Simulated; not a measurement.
# Ag on ScAl3 (111), part 2 of 4

This session takes ScAl3 and sets out to prepare the clean (111) slab, then compare the adsorption sites of Ag.

DFT PBE+D3(BJ), scalar-relativistic, plane waves, PAW. Earlier steps stand in the parts before.

**6. Start: Ag, top (Al)**

Contents of input.yaml:

```yaml
crystal:
  lattice:
    - [5.725880275, 0.0, 0.0]
    - [-2.8629401375, 4.9587577772, 0.0]
    - [0.0, 0.0, 26.012742501]
  atoms:
    - { symbol: Sc, position: [0.6666666667, 0.3333333333, 0.3267629317] }
    - { symbol: Al, position: [0.1666666667, 0.3333333333, 0.3267629317] }
    - { symbol: Al, position: [0.1666666667, 0.8333333333, 0.3267629317] }
    - { symbol: Al, position: [0.6666666667, 0.8333333333, 0.3267629317] }
    - { symbol: Sc, position: [0.3333333333, 0.6666666667, 0.4166258453] }
    - { symbol: Al, position: [0.8333333333, 0.6666666667, 0.4166258453] }
    - { symbol: Al, position: [0.8333333333, 0.1666666667, 0.4166258453] }
    - { symbol: Al, position: [0.3333333333, 0.1666666667, 0.4166258453] }
    - { symbol: Sc, position: [0.0, 0.0, 0.5064406174] }
    - { symbol: Al, position: [0.4968699664, -0.0062600673, 0.5088541878] }
    - { symbol: Al, position: [0.4968699664, 0.5031300336, 0.5088541878] }
    - { symbol: Al, position: [0.0062600673, 0.5031300336, 0.5088541878] }
    - { symbol: Sc, position: [0.6666666667, 0.3333333333, 0.5968074116] }
    - { symbol: Al, position: [0.1682508977, 0.3365017955, 0.6032941249] }
    - { symbol: Al, position: [0.1682508977, 0.8317491023, 0.6032941249] }
    - { symbol: Al, position: [0.6634982045, 0.8317491023, 0.6032941249] }
    - { symbol: Ag, position: [0.6634982045, 0.8317491023, 0.7055517011] }
basis:
  ecutwfc: 420
kpoints:
  mp_grid: { grid: [6, 6, 1] }
hamiltonian:
  xc: pbe
  dispersion: d3bj
scf:
  occupations: { method: gaussian, width: 0.1 }
output:
  forces: true
  eigenvalues: true
  write_density: true
  write_potential: true
  elf: true
  volumetric_format: npy
relax:
  adjacent_minimum: "off"
  f_tol: 0.03
  max_steps: 70
  constraints: [{ sites: [0, 1, 2, 3, 4, 5, 6, 7] }]
efield:
  axis: 3
  dipole_correction: true
  ramp_width: 0.04
```

The run is started by

```
$ dft run input.yaml --threads 2 --pin off --max-ram 5120MiB --backend cpu --events-out ev --progress --plain --runs-dir out
```

The log of the run:

```text
Warning: RAYON_NUM_THREADS=2 ignored (pool sized by the plan → 2); use --threads N
Engine: dft, x86_64-unknown-linux-gnu
Pseudopotentials: kind: paw
Pseudopotential: Sc, paw, valence charge 11, recommended cutoff 420 eV (normal), Sc.paw
Pseudopotential: Al, paw, valence charge 3, recommended cutoff 420 eV (normal), Al.paw
Pseudopotential: Ag, paw, valence charge 19, recommended cutoff 420 eV (normal), Ag.paw
Functional definition: PBE
  parameter kappa = 0.804
  parameter beta = 0.06672455060314922
  exchange = pbe_x(kappa = kappa, mu = beta*pi^2/3)
  correlation = pbe_c(beta = beta)
Crystal: 17 atoms, lattice volume = 738.586 Å³
Basis set: ecut = 420 eV, 14535 PW (Γ), exchange–correlation on 80×80×360 points (8 copies of the dense FFT grid, shifted against one another)
Bands: 67, of which v1, the nominal top of the filled ones, is band 50 counted from 1 (49 counted from 0)
Symmetry: 2 space group operations
Space group: Cm (ITA 8), of the structure as read, at distance tolerance 9.0e-5 Å
k-points: 13 of 36 (time reversal used)
Non-local potential: Sc, projectors of the file, l = 0: 3, l = 1: 2, l = 2: 3, l = 3: 1
Non-local potential: Al, projectors of the file, l = 0: 2, l = 1: 2, l = 2: 1
Non-local potential: Ag, projectors of the file, l = 0: 3, l = 1: 2, l = 2: 2, l = 3: 1
PAW form: soft (Blöchl's): semilocal exchange-correlation on the pseudo side does not see the compensation charge
PAW one-centre angular grid: Sc, 590 points (default); XC on 64 Gauss nodes
PAW one-centre angular grid: Al, 110 points (default); XC on 64 Gauss nodes
PAW one-centre angular grid: Ag, 590 points (default); XC on 64 Gauss nodes
Initial density: superposition of atomic densities (neutral atoms: chi_scale 0, normalization atom), corrected by the library's trained network
Initial wavefunctions: pseudopotential atomic-orbital guess
Functional: x = pbe(κ = 0.804, μ = 0.2195149727645171), c = pbe(β = 0.06672455060314922)
SCF iter   1: F=—  HF=-22590.469641 eV  |F-HF|=—  |Δ(HF+E_count)|=         —  Δρ=2.60e-3  dr2=5.47e-1  ethr=1.77e-3  p=0.166 e·Å  D=4.06e-2 V/Å  ΔV_dip=-1.06 eV  dr2_dipole=4.15e-1  V_vac-E_F(+/−)=3.17/4.23 eV  ⟨swp⟩=12.6  Hψ=5253  notcnv=0
efield: sawtooth ramp at fractional position 0.9962 (placed from the atoms, in the widest stretch of the axis that holds none; the zero of the levels goes with the place), width 0.0400; the density the first Hamiltonian is built on has a dipole p = 0.166 e·Å; the dipole correction subtracts the counter field D = 4.06e-2 V/Å, which shifts the + side's vacuum level by -1.06 eV against the − side's; the planar-averaged density in the ramp window peaks in size at 1.4e-5 e/Å³
preconditioner: auto → LDOS  [metal: Δε(μ)=0.016 eV  Ē_g=5.224 eV  σ=0.100 eV  W_gap=0.09  n_scr=94 (ndim 8)  ℏωp=10.5 eV  f_vac=0.503  D(μ)=8.97/eV (n_scr^D=54)  β→1.0]
SCF iter   2: F=—  HF=-22590.437732 eV  |F-HF|=—  |Δ(HF+E_count)|=   3.19e-2  Δρ=1.10e-3  dr2=2.82e-2  ethr=5.53e-4  p=0.104 e·Å  D=2.54e-2 V/Å  ΔV_dip=-0.66 eV  dr2_dipole=8.35e-3  V_vac-E_F(+/−)=3.57/4.23 eV  ⟨swp⟩=1.8  Hψ=1086  notcnv=0  defer=71
SCF iter   3: F=—  HF=-22590.437095 eV  |F-HF|=—  |Δ(HF+E_count)|=   6.37e-4  Δρ=6.57e-4  dr2=6.49e-3  ethr=2.85e-5  p=0.091 e·Å  D=2.23e-2 V/Å  ΔV_dip=-0.58 eV  dr2_dipole=5.11e-4  V_vac-E_F(+/−)=3.61/4.19 eV  ⟨swp⟩=2.0  Hψ=1230  notcnv=0  defer=71
SCF iter   4: F=—  HF=-22590.435873 eV  |F-HF|=—  |Δ(HF+E_count)|=   1.22e-3  Δρ=2.01e-4  dr2=6.02e-4  ethr=6.56e-6  p=0.085 e·Å  D=2.09e-2 V/Å  ΔV_dip=-0.54 eV  dr2_dipole=6.50e-6  V_vac-E_F(+/−)=3.65/4.19 eV  ⟨swp⟩=2.2  Hψ=1419  notcnv=0  defer=62
SCF iter   5: F=—  HF=-22590.435781 eV  |F-HF|=—  |Δ(HF+E_count)|=   9.20e-5  Δρ=6.75e-5  dr2=5.80e-5  ethr=6.08e-7  p=0.083 e·Å  D=2.04e-2 V/Å  ΔV_dip=-0.53 eV  dr2_dipole=9.48e-7  V_vac-E_F(+/−)=3.66/4.19 eV  ⟨swp⟩=3.0  Hψ=1533  notcnv=0  defer=46
SCF iter   6: F=-22590.435769 eV  HF=-22590.435780 eV  |F-HF|=1.04e-5  |Δ(HF+E_count)|=   8.53e-7  Δρ=4.55e-5  dr2=1.60e-5  ethr=2.27e-8  p=0.082 e·Å  D=2.00e-2 V/Å  ΔV_dip=-0.52 eV  dr2_dipole=4.36e-7  V_vac-E_F(+/−)=3.67/4.19 eV  ⟨swp⟩=27.6  Hψ=10206  notcnv=0
SCF 1 converged in 6 iterations: F = -22590.435769 eV  dr2 = 1.60e-5
relax step   1: F+E_penalty+E_count = -22590.43576939 eV  Δ(F+E_penalty+E_count) = +0.000e0 eV  max|allowed force component| = 9.569e-1 eV/Å  Δτ_max = 0.0000 Å  (6 SCF iters, dr2 threshold 2.25e-5 eV, accepted)
[... from here on, the SCF cycles and remarks between the steps are left out ...]
relax step   2: F+E_penalty+E_count = -22590.59260550 eV  Δ(F+E_penalty+E_count) = -1.568e-1 eV  max|allowed force component| = 7.400e-1 eV/Å  Δτ_max = 0.1946 Å  (5 SCF iters, dr2 threshold 5.72e-5 eV, accepted)
relax step   3: F+E_penalty+E_count = -22590.67500942 eV  Δ(F+E_penalty+E_count) = -8.240e-2 eV  max|allowed force component| = 6.393e-1 eV/Å  Δτ_max = 0.2000 Å  (6 SCF iters, dr2 threshold 3.42e-5 eV, accepted)
relax step   4: F+E_penalty+E_count = -22590.76731035 eV  Δ(F+E_penalty+E_count) = -9.230e-2 eV  max|allowed force component| = 3.647e-1 eV/Å  Δτ_max = 0.1949 Å  (5 SCF iters, dr2 threshold 1.00e-4 eV, accepted)
relax step   5: F+E_penalty+E_count = -22590.87020524 eV  Δ(F+E_penalty+E_count) = -1.029e-1 eV  max|allowed force component| = 3.768e-1 eV/Å  Δτ_max = 0.1952 Å  (6 SCF iters, dr2 threshold 4.33e-5 eV, accepted)
relax step   6: F+E_penalty+E_count = -22590.98308935 eV  Δ(F+E_penalty+E_count) = -1.129e-1 eV  max|allowed force component| = 4.237e-1 eV/Å  Δτ_max = 0.1953 Å  (6 SCF iters, dr2 threshold 4.62e-5 eV, accepted)
relax step   7: F+E_penalty+E_count = -22591.09022956 eV  Δ(F+E_penalty+E_count) = -1.071e-1 eV  max|allowed force component| = 3.717e-1 eV/Å  Δτ_max = 0.1936 Å  (6 SCF iters, dr2 threshold 1.00e-4 eV, accepted)
relax step   8: F+E_penalty+E_count = -22591.17540205 eV  Δ(F+E_penalty+E_count) = -8.517e-2 eV  max|allowed force component| = 2.290e-1 eV/Å  Δτ_max = 0.1936 Å  (6 SCF iters, dr2 threshold 1.00e-4 eV, accepted)
relax step   9: F+E_penalty+E_count = -22591.23268167 eV  Δ(F+E_penalty+E_count) = -5.728e-2 eV  max|allowed force component| = 1.484e-1 eV/Å  Δτ_max = 0.2000 Å  (6 SCF iters, dr2 threshold 1.99e-5 eV, accepted)
relax step  10: F+E_penalty+E_count = -22591.26759145 eV  Δ(F+E_penalty+E_count) = -3.491e-2 eV  max|allowed force component| = 7.562e-2 eV/Å  Δτ_max = 0.2000 Å  (7 SCF iters, dr2 threshold 8.36e-6 eV, accepted)
relax step  11: F+E_penalty+E_count = -22591.27961060 eV  Δ(F+E_penalty+E_count) = -1.202e-2 eV  max|allowed force component| = 7.721e-2 eV/Å  Δτ_max = 0.2000 Å  (9 SCF iters, dr2 threshold 1.48e-6 eV, accepted)
relax step  12: F+E_penalty+E_count = -22591.28009168 eV  Δ(F+E_penalty+E_count) = -4.811e-4 eV  max|allowed force component| = 5.472e-2 eV/Å  Δτ_max = 0.0437 Å  (5 SCF iters, dr2 threshold 1.55e-6 eV, accepted)
relax step  13: F+E_penalty+E_count = -22591.28095381 eV  Δ(F+E_penalty+E_count) = -8.621e-4 eV  max|allowed force component| = 1.428e-3 eV/Å  Δτ_max = 0.0083 Å  (5 SCF iters, dr2 threshold 1.50e-6 eV, accepted)
relax step  14: F+E_penalty+E_count = -22591.28095393 eV  Δ(F+E_penalty+E_count) = -1.181e-7 eV  max|allowed force component| = 1.408e-3 eV/Å  Δτ_max = 0.0000 Å  (3 SCF iters, accepted)
WARN: The input density's exchange-correlation potential varies sharply where the density is thin. Do not read a vacuum level from v_tot or v_xc, or from such a field of the output density. On a cell that repeats whose density bears no net charge and no dipole along the vacuum's axis use v_es (v_loc + v_h of the components); under efield.dipole_correction with no amplitude use v_es + v_field, which holds any external_charges[].barrier, or the levels of the report's work_function block, which leave it out; under a non-zero efield.amplitude the vacuum is tilted and has no level; on a cell that repeats and bears such a dipole with no correction it is tilted too, and efield.dipole_correction with no amplitude gives each side of its ramp a level where efield: is served; in a cell that repeats whose density bears a net charge (total_charge, or a fill off its count) it is curved and has none; of a slab under crystal.periodic whose density bears no net charge use v_es, which has a level on each side, short of where the two are joined; of another it falls or rises all the way out and has none; of a slab beside external_charges read slab_vacuum_level instead, which it has where they leave it neutral. The grid or the basis barely resolves most such structure, and the values can differ between equally converged runs; as a rule a tighter scf.convergence.dr2_threshold does not remove it. Where the density itself ripples (under the LDA too) a higher basis.ecutwfc lessens it. The files hold the spikes' plane waves up to the density's cutoff. Files: v_tot and the like, and their columns of v_z.tsv (output.write_potential); v_xc and the like, and their columns of v_comp_z.tsv (output.write_potential_components); where files of the output density stand in their place, no point of their own thin density is over the threshold below, and this is of outcome.potential() and, of a run that writes arrays (npy), the arrays of these names. Measured: with its Gaussian average of σ = 0.25 Å subtracted twice, the exchange-correlation potential is over 0.1 eV at 5 of the grid points where the equally averaged density (valence and model cores) is under 1e-3 e/Å³, and 0.116 eV at the most among them, at an averaged density of 3.6e-7 e/Å³. See output.write_potential in the manual, Limitations
SCF converged after 3 iterations
Free energy (F): -22591.280954 eV
Harris-Foulkes:  -22591.280954 eV  (|F-HF|=2.01e-9)
Internal energy: -22591.233556 eV  (E = F + TS)
E sigma→0 (E₀):  -22591.257255 eV
Entropy (-TS):   -0.047398 eV (-2.788 meV/atom)
Fermi energy:    1.342394 eV
Dipole field:    D = 0.010346 V/Å  (p = 0.042230 e·Å, saw-weighted, corrected)
Work function:   Φ+ = 3.8922 eV   Φ− = 4.1614 eV
Levels:          The Fermi level and band energies are counted from a zero that moves with the ramp; work functions are not
--- Per-component energies (eV) ---
  E_band       = -1655.265402
  E_kinetic    = 1852.850785
  E_local      = -51685.320311  (includes V_loc(G=0)·N_el)
  E_nonlocal   = 541.378133
  E_hartree    = 24830.365450
  E_xc         = -1079.468412
  E_vxc        = -1099.386695  (∫ρ·V_xc dr)
  E_paw        = -13336.438255  (= ΣΔE_a)
  E_vpaw       = -925.858016  (= ΣTr[D̂ρ^β])
  E_aug_tail   = 0.000326  (compensation charges beyond the density's cutoff)
  E_efield     = 0.000218  (sawtooth field / dipole correction)
  E_vefield    = 0.342159  (∫n·V_field dr)
  E_ewald      = 16290.446990
  E_disp       = -5.048479  (pairwise vdW)
  E_smearing   = -0.047398  (= −TS)
  E_closure    = 0.000000  (closes the sum)
  Σ components = -22591.280954   (vs F -22591.280954, Δ=0.00e0)
--- Forces (eV/Å), atoms counted from 1 ---
  atom   1  Sc     0.00007767     0.00004484     0.30134977
  atom   2  Al    -0.00016588    -0.34511547    -0.41409290
  atom   3  Al    -0.29896170     0.17241408    -0.41409290
  atom   4  Al     0.29897492     0.17261325    -0.41409451
  atom   5  Sc     0.00020794     0.00012005     0.91943011
  atom   6  Al     0.00006924     0.16283283     0.00806120
  atom   7  Al     0.14105199    -0.08135645     0.00806120
  atom   8  Al    -0.14058329    -0.08116580     0.00823675
  atom   9  Sc    -0.00056884    -0.00032842     0.00021317
  atom  10  Al     0.00021880     0.00037961    -0.00140785
  atom  11  Al     0.00043815    -0.00000032    -0.00140785
  atom  12  Al     0.00000312     0.00000180    -0.00104341
  atom  13  Sc     0.00002404     0.00001388    -0.00087282
  atom  14  Al    -0.00001447     0.00085547     0.00047816
  atom  15  Al     0.00073362    -0.00044026     0.00047816
  atom  16  Al    -0.00078622    -0.00045392     0.00000021
  atom  17  Ag    -0.00071494    -0.00041277     0.00064585
  max |Σ_I F_I| component: 5.76e-5 eV/Å
--- Band table (eV; the first three rows and the last of 13) ---
  k-point 0: bands = ["-90.7721", "-54.3301", "-54.2206", "-54.2204", "-47.8779", "-47.7582", "-47.5989", "-47.4773", "-26.6714", "-26.5690", "-26.5003", "-26.5002", "-26.3809", "-26.3809", "-26.3392", "-26.3032", "-26.3032", "-26.2126", "-26.2126", "-26.1467", "-8.2402", "-7.3144", "-5.9186", "-4.3854", "-3.7146", "-3.7136", "-3.4459", "-3.1605", "-3.1603", "-3.0669", "-3.0669", "-2.6818", "-2.6817", "-2.5840", "-2.0157", "-1.9461", "-1.9461", "-1.7420", "-1.3322", "-1.3321", "-0.9727", "-0.7316", "-0.7314", "-0.5869", "-0.1749", "-0.0825", "-0.0823", "1.3005", "1.3007", "1.4794", "1.4928", "1.4930", "2.0825", "2.0825", "2.1637", "2.1638", "2.7769", "2.9450", "3.1721", "3.2608", "3.2609", "3.4639", "3.5779", "3.8643", "3.9448", "3.9450", "4.4365"]
[... 3 lines left out ...]
--- Relaxed structure (14 steps of the walk, 14 accepted, 0 SCFs on fresh bases) ---
  F+E_penalty+E_count = -22591.28095393 eV   max|allowed force component| = 1.408e-3 eV/Å
  atoms:
    - { symbol: Sc, position: [0.6666666667000001, 0.33333333335, 0.32676293170000004] }
    - { symbol: Al, position: [0.1666666667, 0.3333333333499999, 0.32676293170000004] }
    - { symbol: Al, position: [0.16666666670000005, 0.8333333333500001, 0.32676293170000004] }
    - { symbol: Al, position: [0.6666666667000001, 0.83333333335, 0.32676293170000004] }
    - { symbol: Sc, position: [0.33333333330000003, 0.66666666665, 0.4166258453000001] }
    - { symbol: Al, position: [0.8333333333, 0.6666666666500001, 0.4166258453000001] }
    - { symbol: Al, position: [0.8333333333, 0.16666666665000004, 0.4166258453000001] }
    - { symbol: Al, position: [0.33333333330000003, 0.16666666665, 0.4166258453000001] }
    - { symbol: Sc, position: [4.561496566639995e-5, 2.280748283320081e-5, 0.5065692393043459] }
    - { symbol: Al, position: [0.4994906365721984, -0.001078027231879151, 0.5085088356826584] }
    - { symbol: Al, position: [0.49949063657219833, 0.5005686638040775, 0.5085088356826584] }
    - { symbol: Al, position: [0.0010639389902195595, 0.5005319694951097, 0.5084981764021487] }
    - { symbol: Sc, position: [0.6667182068651893, 0.3333591034325948, 0.5994941513360007] }
    - { symbol: Al, position: [0.17186414415364065, 0.34365027658057157, 0.600381542481967] }
    - { symbol: Al, position: [0.17186414415364054, 0.8282138675730687, 0.600381542481967] }
    - { symbol: Al, position: [0.6565727510619898, 0.8282863755309949, 0.6004198487910524] }
    - { symbol: Ag, position: [1.0004606713359112, 1.0002303356679558, 0.6744883468628183] }
```

Wall time 15 min (2 threads of Intel Xeon at 2.50GHz (Skylake/Cascade Lake), shared host); peak memory 1.4 GiB.

Step by step:

```
step  energy from step 1 (eV/cell)  largest force component (eV/Å)
   1                        0.0000                          0.9569
   2                       -0.1568                          0.7400
   3                       -0.2392                          0.6393
   4                       -0.3315                          0.3647
   5                       -0.4344                          0.3768
   6                       -0.5473                          0.4237
   7                       -0.6545                          0.3717
   8                       -0.7396                          0.2290
   9                       -0.7969                          0.1484
  10                       -0.8318                          0.0756
  11                       -0.8438                          0.0772
  12                       -0.8443                          0.0547
  13                       -0.8452                          0.0014
  14                       -0.8452                          0.0014
```

Step 1 is the start.

Read from this run: work function 3.89 eV (top face), 4.16 eV (bottom face); dipole along +c 0.042 e·Å per cell.

Density in a lattice plane of the grid's cell (edges 5.73 and 26.01 Å, at 0.000 of the third edge), which holds Sc and Al and Ag.

Values in e/Å³, 12 rows by 6 columns:
```
 0.00  0.00  0.00  0.00  0.00  0.00
 0.00  0.00  0.00  0.00  0.00  0.00
 0.01  0.01  0.00  0.00  0.00  0.01
17.82  0.80  0.06  0.03  0.06  0.78
 0.16  0.20  0.22  0.20  0.22  0.20
 7.23  0.47  0.22  0.07  0.22  0.47
 0.18  0.22  0.22  0.18  0.22  0.22
 0.15  0.22  0.23  0.18  0.23  0.22
 0.01  0.01  0.02  0.01  0.02  0.01
 0.00  0.00  0.00  0.00  0.00  0.00
 0.00  0.00  0.00  0.00  0.00  0.00
 0.00  0.00  0.00  0.00  0.00  0.00
```
Columns run along the first of these edges and rows up along the second, over one cell in 6 and 12 even steps from the bottom left corner. Atoms in the plane (fractional): Sc at (0.00, 0.51), Al at (0.50, 0.51), Ag at (0.00, 0.67).

ELF in the same plane.

Values, 12 rows by 6 columns:
```
0.00 0.00 0.00 0.00 0.00 0.00
0.00 0.00 0.00 0.00 0.00 0.00
0.08 0.07 0.04 0.00 0.04 0.07
0.81 0.30 0.34 0.20 0.34 0.29
0.45 0.64 0.66 0.61 0.66 0.64
0.16 0.24 0.59 0.17 0.59 0.24
0.53 0.63 0.57 0.50 0.57 0.64
0.41 0.64 0.65 0.55 0.66 0.64
0.07 0.20 0.34 0.25 0.34 0.20
0.00 0.00 0.00 0.00 0.00 0.00
0.00 0.00 0.00 0.00 0.00 0.00
0.00 0.00 0.00 0.00 0.00 0.00
```
Columns run along the first of these edges and rows up along the second, over one cell in 6 and 12 even steps from the bottom left corner. Atoms in the plane (fractional): Sc at (0.00, 0.51), Al at (0.50, 0.51), Ag at (0.00, 0.67).

Both are smooth fields of the valence electrons: close to the nuclei they are not physical.

Outside the cores ELF peaks at 0.83 beside Al, off the lines to its neighbours, 1.1 Å from Al; 0.82 on the Al–Al line, 1.3 Å from Al.

(Continued in part 3 of 4.)
